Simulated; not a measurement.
# NbAl3: structure types compared, part 3 of 3

2 trial structures of NbAl3 are relaxed, then compared.

DFT PBE, scalar-relativistic, plane waves, PAW. Earlier steps stand in the parts before.

### Step 9. Changing settings: ecutrho_ratio 9, lower_state_search standard

input.yaml

```yaml
crystal:
  lattice:
    - [5.6099818546, 0.0, 0.0]
    - [-2.8049909273, 4.8583868009, 0.0]
    - [0.0, 0.0, 4.7287187385]
  atoms:
    - { symbol: Al, position: [0.8350759427, 0.6701518853, 0.25] }
    - { symbol: Al, position: [0.1649240573, 0.8350759427, 0.75] }
    - { symbol: Al, position: [0.3298481147, 0.1649240573, 0.25] }
    - { symbol: Al, position: [0.1649240573, 0.3298481147, 0.75] }
    - { symbol: Al, position: [0.8350759427, 0.1649240573, 0.25] }
    - { symbol: Al, position: [0.6701518853, 0.8350759427, 0.75] }
    - { symbol: Nb, position: [0.3333333333, 0.6666666667, 0.25] }
    - { symbol: Nb, position: [0.6666666667, 0.3333333333, 0.75] }
basis:
  ecutwfc: 420
  ecutrho_ratio: 9
kpoints:
  mp_grid: { grid: [12, 12, 8] }
hamiltonian:
  xc: pbe
scf:
  occupations: { method: gaussian, width: 0.1 }
  lower_state_search: standard
output:
  forces: true
  eigenvalues: true
  stress: true
```

Launch:

```
$ dft run input.yaml --threads 1 --pin off --max-ram 2560MiB --backend cpu --events-out ev --progress --plain --runs-dir out
```

What it wrote (excerpt; [...] marks lines left out):

```text
Warning: RAYON_NUM_THREADS=1 ignored (pool sized by the plan → 1); use --threads N
[...]
Pseudopotentials: kind: paw
Pseudopotential: Al, paw, valence charge 3, recommended cutoff 420 eV (normal), Al.paw
Pseudopotential: Nb, paw, valence charge 13, recommended cutoff 420 eV (normal), Nb.paw
Functional definition: PBE
[...]
Crystal: 8 atoms, lattice volume = 128.883 Å³
[...]
  atom   5  Al    -0.00030208     0.00017441     0.00000000
  atom   6  Al    -0.00030208    -0.00017441     0.00000000
  atom   7  Nb    -0.00000000    -0.00000000     0.00000000
  atom   8  Nb     0.00000000     0.00000000     0.00000000
[...]
--- Stress (GPa, compression-positive) ---
        0.002199      -0.000000       0.000000
       -0.000000       0.002199       0.000000
        0.000000       0.000000       0.007677
  P = ⅓ Tr σ = 0.0040 GPa (0.040 kbar)
--- Band table (eV; the first three rows and the last of 95) ---
[...]
```

Wall time 26 s (1 thread of Arm Neoverse V1, shared host); peak memory 0.64 GiB.

| run | ending | energy change | pressure (GPa) | gap (eV) | force (eV/Å) | cycles | time |
| --- | --- | --- | --- | --- | --- | --- | --- |
| step 8 | converged | 0 | 0.0 | 0.00 | 0.00 | - | 2.9 min |
| variant | converged | 0.0 meV/atom | 0.0 | 0.00 | 0.00 | 6 | 26 s |

Changing the numerical grids and search for lower states hardly moves the energy: 0.0 meV/atom.

### Step 10. Ranking

The summary covers parts 1 to 3.

Formation energies count from the elements, computed with the same settings in runs not shown here.

| candidate | start | space group at the end | atoms | volume (Å³/atom) | energy above the lowest (meV/atom) | gap on the mesh (eV) | formation energy (eV/atom) |
| --- | --- | --- | --- | --- | --- | --- | --- |
| A | structure listed in a database for this formula (I4/mmm, No. 139) | I4/mmm | 4 | 16.02 | 0.0 | 0.00 | -0.422 |
| B | Ni3Sn (D0_19) type (P6_3/mmc, No. 194) | P6_3/mmc | 8 | 16.11 | 186.3 | 0.00 | -0.235 |

A (I4/mmm) is lowest, 186 meV/atom under B. Other structures, not tried here, may lie lower. With -0.42 eV/atom the lowest lies under the elements, which doesn't yet make it stable against other compounds of them.
